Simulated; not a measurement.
# AsH2 (doublet): one geometry, many settings at distance As1–H3 = 2.079 Å

What do other methods and options give for AsH2 (doublet) at this geometry, and how long do they take?

The runs use an electronic-structure code, Gaussian basis; the settings change from run to run.

17 further runs of the same task are left out: 13 that didn't finish, 4 set aside as unsound or not needed. Runs told in other sessions of the task aren't counted.

## 1. The geometry

The geometry derives from a PBE0/def2-TZVP stationary point (not a proven minimum). One bond is set to the value named and the two fragments are kept rigid. No spin-orbit coupling is included. The filled d shell of As may be among the frozen orbitals whatever the setting's name suggests.

3 atoms, charge 0, spin multiplicity 2.

Atoms are counted from 1 here; the program's logs count them from 0.

Bond lengths: As1–H2 1.526 Å.

## 2. MRCISD+Q(3,2)/6-31G

in.yaml reads:

```yaml
crystal:
  periodic: [false, false, false]
  atoms:
    - {symbol: As, position_ang: [0.000000, -0.033192, -0.005151]}
    - {symbol: H, position_ang: [0.000000, 1.039413, -1.091046]}
    - {symbol: H, position_ang: [0.000000, 1.427790, 1.473960]}
basis:
  gaussian: {orbitals: 6-31G}
magnetization: {spin_polarized: false, initial_magnetization: 1}
hamiltonian: {pseudopotentials: {relativity: none}}
correlation: {method: fic_mrcisd_q, electrons: outside_noble_gas, active_space: {window: {electrons: 3, orbitals: 2}, states: [{multiplicity: 2, weights: [0.5, 1]}], root: 1}}
```

Command:

```console
$ dft run in.yaml --threads 1 --pin off --events-out ev --progress --plain --max-ram 2393MiB
```

Log:

```text
Functional definition: HF
  name "HF"
  cite "Fock, Z. Phys. 61, 126 (1930) doi:10.1007/BF01340294"
  parent pbe
[...]
519 factors; integrals over basis functions are off by at most 8.2e-8 eV
[...]
mean field -60815.44131810 eV, -2234.9262462535 hartree, gradient 2.4e-6 eV, S^2 0.750000; 0 other end points of the search recorded, 0 dependent functions left out
reference -60815.44131810 eV, -2234.9262462535 hartree; 18, 17 occupied and 15, 16 virtual orbitals, 519 factors
state -60815.26702306 eV, -2234.9198410288 hartree
state -60812.56413209 eV, -2234.8205116178 hartree
contracted CI cycle   1: correlation 0.00000000 eV, 0.0000000000 hartree, residual 9.53e0 eV
contracted CI cycle   2: correlation -2.10452159 eV, -0.0773397420 hartree, residual 2.31e0 eV
contracted CI cycle   3: correlation -2.29401833 eV, -0.0843036186 hartree, residual 8.79e-1 eV
contracted CI cycle   4: correlation -2.31764422 eV, -0.0851718543 hartree, residual 3.30e-1 eV
contracted CI cycle   5: correlation -2.32081048 eV, -0.0852882121 hartree, residual 1.36e-1 eV
contracted CI cycle   6: correlation -2.32125515 eV, -0.0853045532 hartree, residual 4.31e-2 eV
contracted CI cycle   7: correlation -2.32129831 eV, -0.0853061395 hartree, residual 1.40e-2 eV
contracted CI cycle   8: correlation -2.32130298 eV, -0.0853063110 hartree, residual 4.45e-3 eV
contracted CI cycle   9: correlation -2.32130344 eV, -0.0853063281 hartree, residual 1.40e-3 eV
contracted CI cycle  10: correlation -2.32130349 eV, -0.0853063300 hartree, residual 5.15e-4 eV
contracted CI cycle  11: correlation -2.32130350 eV, -0.0853063302 hartree, residual 1.59e-4 eV
state -60815.26702306 eV, -2234.9198410288 hartree; corrected -60817.84135917 eV, -2235.0144461359 hartree
contracted CI cycle   1: correlation 0.00000000 eV, 0.0000000000 hartree, residual 9.18e0 eV
contracted CI cycle   2: correlation -2.08078939 eV, -0.0764675995 hartree, residual 2.11e0 eV
contracted CI cycle   3: correlation -2.20304109 eV, -0.0809602667 hartree, residual 5.74e-1 eV
contracted CI cycle   4: correlation -2.21144479 eV, -0.0812690972 hartree, residual 1.97e-1 eV
contracted CI cycle   5: correlation -2.21330015 eV, -0.0813372805 hartree, residual 1.49e-1 eV
contracted CI cycle   6: correlation -2.21433309 eV, -0.0813752402 hartree, residual 8.70e-2 eV
contracted CI cycle   7: correlation -2.21458852 eV, -0.0813846269 hartree, residual 3.22e-2 eV
contracted CI cycle   8: correlation -2.21461898 eV, -0.0813857462 hartree, residual 1.20e-2 eV
contracted CI cycle   9: correlation -2.21462345 eV, -0.0813859107 hartree, residual 5.96e-3 eV
contracted CI cycle  10: correlation -2.21462488 eV, -0.0813859632 hartree, residual 3.82e-3 eV
contracted CI cycle  11: correlation -2.21462542 eV, -0.0813859830 hartree, residual 2.27e-3 eV
contracted CI cycle  12: correlation -2.21462557 eV, -0.0813859887 hartree, residual 1.13e-3 eV
contracted CI cycle  13: correlation -2.21462561 eV, -0.0813859902 hartree, residual 4.88e-4 eV
state -60812.56413209 eV, -2234.8205116178 hartree; corrected -60815.01507043 eV, -2234.9105819404 hartree
Total energy: -60815.01507043 eV, -2234.9105819404 hartree
```

Run time: 0.78 s. Hardware: 1 thread of Arm Neoverse V2, shared host.

From the report: 1 determinant; active occupations (of the averaged states) 1.67, 1.33.

## 3. CCSDT(Q) on ROHF/cc-pVDZ

in.yaml reads:

```yaml
crystal:
  periodic: [false, false, false]
  atoms:
    - {symbol: As, position_ang: [0.000000, -0.033192, -0.005151]}
    - {symbol: H, position_ang: [0.000000, 1.039413, -1.091046]}
    - {symbol: H, position_ang: [0.000000, 1.427790, 1.473960]}
basis:
  gaussian: {orbitals: cc-pVDZ}
magnetization: {spin_polarized: false, initial_magnetization: 1}
correlation: {method: ccsdt_q, electrons: outside_noble_gas}
scf: {lower_state_search: off}
```

Same command.

Log (excerpt; [...] marks lines left out):

```text
Functional definition: HF
  name "HF"
  cite "Fock, Z. Phys. 61, 126 (1930) doi:10.1007/BF01340294"
  parent pbe
[...]
703 factors; integrals over basis functions are off by at most 1.3e-7 eV
[...]
mean field -60824.29787504 eV, -2235.2517187178 hartree, gradient 1.2e-6 eV, S^2 0.750000; 0 other end points of the search recorded, 0 dependent functions left out
14 core orbitals not correlated: weight in the atoms' cores, before any rotation towards them, 1.000 or more for the frozen orbitals, at most 0.000 for the correlated occupied ones
reference -60824.29787504 eV, -2235.2517187178 hartree; 4, 3 occupied and 19, 20 virtual orbitals, 703 factors
second order -2.82879909 eV of doubles, -0.06469180 eV of singles
cycle   1  -3.42622416 eV  change   -5.3e-1 eV  update   7.5e-2
[...]
cycle  17  -3.84305454 eV  change    2.3e-7 eV  update   3.4e-7
perturbative correction -0.00392177 eV, -0.0001441224 hartree
Total energy: -60828.14485134 eV, -2235.3930924894 hartree
Checks for a lower state left out: stability, starts, cluster_reference, orbital_swaps, neighbouring_geometries, increment
```

It took 2.9 s on 1 thread of Arm Neoverse V2, shared host.

From the report: correlation -3.8470 eV; T1 0.026; largest double amplitude 0.19.

## 4. BCCD(T) on UHF/def2-mTZVP

in.yaml reads:

```yaml
crystal:
  periodic: [false, false, false]
  atoms:
    - {symbol: As, position_ang: [0.000000, -0.033192, -0.005151]}
    - {symbol: H, position_ang: [0.000000, 1.039413, -1.091046]}
    - {symbol: H, position_ang: [0.000000, 1.427790, 1.473960]}
basis:
  gaussian: {orbitals: def2-mTZVP}
magnetization: {spin_polarized: true, initial_magnetization: 1}
correlation: {method: bccd_t, electrons: all}
scf: {lower_state_search: off}
```

Launched as before.

Log (excerpt; [...] marks lines left out):

```text
Functional definition: HF
  name "HF"
  cite "Fock, Z. Phys. 61, 126 (1930) doi:10.1007/BF01340294"
  parent pbe
[...]
447 factors; integrals over basis functions are off by at most 5.2e-4 eV
[...]
mean field -60825.19317599 eV, -2235.2846204209 hartree, gradient 2.5e-6 eV, S^2 1.093710; 0 other end points of the search recorded, 0 dependent functions left out
reference -60825.19317599 eV, -2235.2846204209 hartree; 18, 17 occupied and 24, 25 virtual orbitals, 447 factors
second order -8.00872594 eV of doubles, -0.00000000 eV of singles
cycle   1  -7.68372171 eV  change    3.3e-1 eV  update   8.2e-2
[...]
cycle  14  -8.36775218 eV  change   -5.5e-6 eV  update   1.7e-5
perturbative correction -0.30467211 eV, -0.0111964935 hartree
Total energy: -60833.86560028 eV, -2235.6033261353 hartree
Checks for a lower state left out: stability, starts, cluster_reference, orbital_swaps, neighbouring_geometries, increment
```

It took 3.6 s on 1 thread of Arm Neoverse V2, shared host.

From the report: ⟨S²⟩ of the determinant 1.094 (pure doublet: 0.75); correlation -8.6724 eV; largest double amplitude 0.17.

## 5. CCSD(T) on ROHF/cc-pVDZ

in.yaml reads:

```yaml
crystal:
  periodic: [false, false, false]
  atoms:
    - {symbol: As, position_ang: [0.000000, -0.033192, -0.005151]}
    - {symbol: H, position_ang: [0.000000, 1.039413, -1.091046]}
    - {symbol: H, position_ang: [0.000000, 1.427790, 1.473960]}
basis:
  gaussian: {orbitals: cc-pVDZ}
magnetization: {spin_polarized: false, initial_magnetization: 1}
correlation: {method: ccsd_t, electrons: outside_noble_gas}
accuracy: high
```

Launched as before.

Log (excerpt; [...] marks lines left out):

```text
Functional definition: HF
  name "HF"
  cite "Fock, Z. Phys. 61, 126 (1930) doi:10.1007/BF01340294"
  parent pbe
[...]
714 factors; integrals over basis functions are off by at most 4.5e-9 eV
[...]
mean field -60824.29787518 eV, -2235.2517187231 hartree, gradient 1.6e-8 eV, S^2 0.750000; 2 other end points of the search recorded, 0 dependent functions left out
[...]
determinant -60824.29787518 eV, -2235.2517187231 hartree, with singles and doubles -60828.01349963 eV, -2235.3882654031 hartree
determinant -60821.90422456 eV, -2235.1637536851 hartree, with singles and doubles -60825.20142963 eV, -2235.2849237366 hartree
determinant -60821.22427223 eV, -2235.1387658981 hartree, with singles and doubles -60824.66518026 eV, -2235.2652169359 hartree
14 core orbitals not correlated: weight in the atoms' cores, before any rotation towards them, 1.000 or more for the frozen orbitals, at most 0.000 for the correlated occupied ones
reference -60824.29787518 eV, -2235.2517187231 hartree; 4, 3 occupied and 19, 20 virtual orbitals, 714 factors
second order -2.82879909 eV of doubles, -0.06469180 eV of singles
cycle   1  -3.71606187 eV  change   -4.4e-4 eV  update   1.0e-3
[...]
cycle  21  -3.71658901 eV  change  -4.2e-10 eV  update  3.3e-10
perturbative correction -0.10358546 eV, -0.0038066954 hartree
Total energy: -60828.11804966 eV, -2235.3921075456 hartree
```

Run time: 1.6 s. Hardware: 1 thread of Arm Neoverse V2, shared host.

From the report: correlation -3.8202 eV; T1 0.026; largest double amplitude 0.18.

## 6. CASSCF(1,3)/aug-cc-pVDZ

Changes to in.yaml since step 5:

```diff
@@ -7,5 +7,5 @@
 basis:
-  gaussian: {orbitals: cc-pVDZ}
+  gaussian: {orbitals: aug-cc-pVDZ}
 magnetization: {spin_polarized: false, initial_magnetization: 1}
-correlation: {method: ccsd_t, electrons: outside_noble_gas}
+correlation: {active_space: {window: {electrons: 1, orbitals: 3}}}
 accuracy: high
```

The command is unchanged.

Log:

```text
Functional definition: HF
  name "HF"
  cite "Fock, Z. Phys. 61, 126 (1930) doi:10.1007/BF01340294"
  parent pbe
  exchange = exact_x
  correlation = 0
1010 factors; integrals over basis functions are off by at most 4.5e-9 eV
mean field evaluation 1: about -60824.0219 eV, gradient 6.2e0 eV
mean field evaluation 2: about -60824.0263 eV, gradient 6.2e0 eV
mean field evaluation 4: about -60824.3587 eV, gradient 7.6e-1 eV
mean field evaluation 8: about -60824.3624 eV, gradient 3.2e-4 eV
mean field -60824.36236486 eV, -2235.2540886752 hartree, gradient 2.5e-8 eV, S^2 0.750000; 0 other end points of the search recorded, 0 dependent functions left out
reference -60824.36236486 eV, -2235.2540886752 hartree; 18, 17 occupied and 36, 37 virtual orbitals, 1010 factors
state -60824.36236486 eV, -2235.2540886752 hartree
Total energy: -60824.36236486 eV, -2235.2540886752 hartree
```

It took 2 s on 1 thread of Arm Neoverse V2, shared host.

From the report: 3 determinants; active occupations 1.00, 0.00, 0.00. With so small a space the active step adds no correlation: the energy is the mean field's.

## 7. CCSDT(Q) on UHF/cc-pVDZ

in.yaml reads:

```yaml
crystal:
  periodic: [false, false, false]
  atoms:
    - {symbol: As, position_ang: [0.000000, -0.033192, -0.005151]}
    - {symbol: H, position_ang: [0.000000, 1.039413, -1.091046]}
    - {symbol: H, position_ang: [0.000000, 1.427790, 1.473960]}
basis:
  gaussian: {orbitals: cc-pVDZ}
magnetization: {spin_polarized: true, initial_magnetization: 1}
correlation: {method: ccsdt_q, electrons: outside_noble_gas, diis_vectors: 4}
```

Same command.

Log (excerpt; [...] marks lines left out):

```text
Functional definition: HF
  name "HF"
  cite "Fock, Z. Phys. 61, 126 (1930) doi:10.1007/BF01340294"
  parent pbe
[...]
703 factors; integrals over basis functions are off by at most 1.3e-7 eV
[...]
mean field -60824.55634733 eV, -2235.2612173994 hartree, gradient 5.3e-6 eV, S^2 1.078586; 5 other end points of the search recorded, 0 dependent functions left out
determinant -60824.55634733 eV, -2235.2612173994 hartree, with singles and doubles -60828.00562808 eV, -2235.3879761288 hartree
determinant -60822.05986444 eV, -2235.1694733454 hartree, with singles and doubles -60825.21266246 eV, -2235.2853365356 hartree
determinant -60821.80543537 eV, -2235.1601232495 hartree, with singles and doubles -60824.44193266 eV, -2235.2570127377 hartree
determinant -60821.33907631 eV, -2235.1429848700 hartree, with singles and doubles -60824.67020390 eV, -2235.2654015511 hartree
14 core orbitals not correlated: weight in the atoms' cores, before any rotation towards them, 1.000 or more for the frozen orbitals, at most 0.000 for the correlated occupied ones
reference -60824.55634733 eV, -2235.2612173994 hartree; 4, 3 occupied and 19, 20 virtual orbitals, 703 factors
second order -2.48410869 eV of doubles, -0.00000000 eV of singles
cycle   1  -2.97172077 eV  change   -4.9e-1 eV  update   7.5e-2
[...]
cycle  24  -3.58632607 eV  change   -2.6e-7 eV  update   1.5e-7
perturbative correction -0.00424652 eV, -0.0001560567 hartree
Total energy: -60828.14691992 eV, -2235.3931685081 hartree
```

Run time: 6.5 s. Hardware: 1 thread of Arm Neoverse V2, shared host.

From the report: ⟨S²⟩ of the determinant 1.079 (pure doublet: 0.75); correlation -3.5906 eV; T1 0.073; largest double amplitude 0.16.

## 8. All runs side by side

Where basis and cores are those of an earlier FCI/cc-pVDZ run (-60828.1453 eV), and the records show the same count of frozen orbitals and kind of state, the miss against it is given; a blank cell means that this couldn't be shown.

| level | correlated | functions | energy (eV) | from FCI (meV) | time |
| --- | --- | --- | --- | --- | --- |
| MRCISD+Q(3,2)/6-31G (excited root 1 of an average) | outside noble gas | 33 | -60815.0151 |  | 0.78 s |
| CCSDT(Q) on ROHF/cc-pVDZ | outside noble gas | 37 | -60828.1449 | 0.5 | 2.9 s |
| BCCD(T) on UHF/def2-mTZVP | all | 42 | -60833.8656 |  | 3.6 s |
| CCSD(T) on ROHF/cc-pVDZ | outside noble gas | 37 | -60828.1180 | 27.3 | 1.6 s |
| CASSCF(1,3)/aug-cc-pVDZ |  | 54 | -60824.3624 |  | 2 s |
| CCSDT(Q) on UHF/cc-pVDZ | outside noble gas | 37 | -60828.1469 | -1.6 | 6.5 s |

## 9. Outcome

| quantity | value |
| --- | --- |
| runs | 6 |
| quickest | MRCISD+Q(3,2)/6-31G (excited root 1 of an average), 0.78 s |
| slowest | CCSDT(Q) on UHF/cc-pVDZ, 6.5 s |

Total energies in different bases, with other cores or another treatment of relativity can't be set against each other. «valence» and «outside noble gas» are the program's key words; the logs give how many orbitals each freezes, and for Ga to Kr the 3d shell needn't follow the word's plain sense. CCSDT(Q) on UHF/cc-pVDZ took 8 times as long as MRCISD+Q(3,2)/6-31G (excited root 1 of an average); the jobs differ in more than the method. Among the correlated runs with a miss given, it spans -2 to +27 meV.
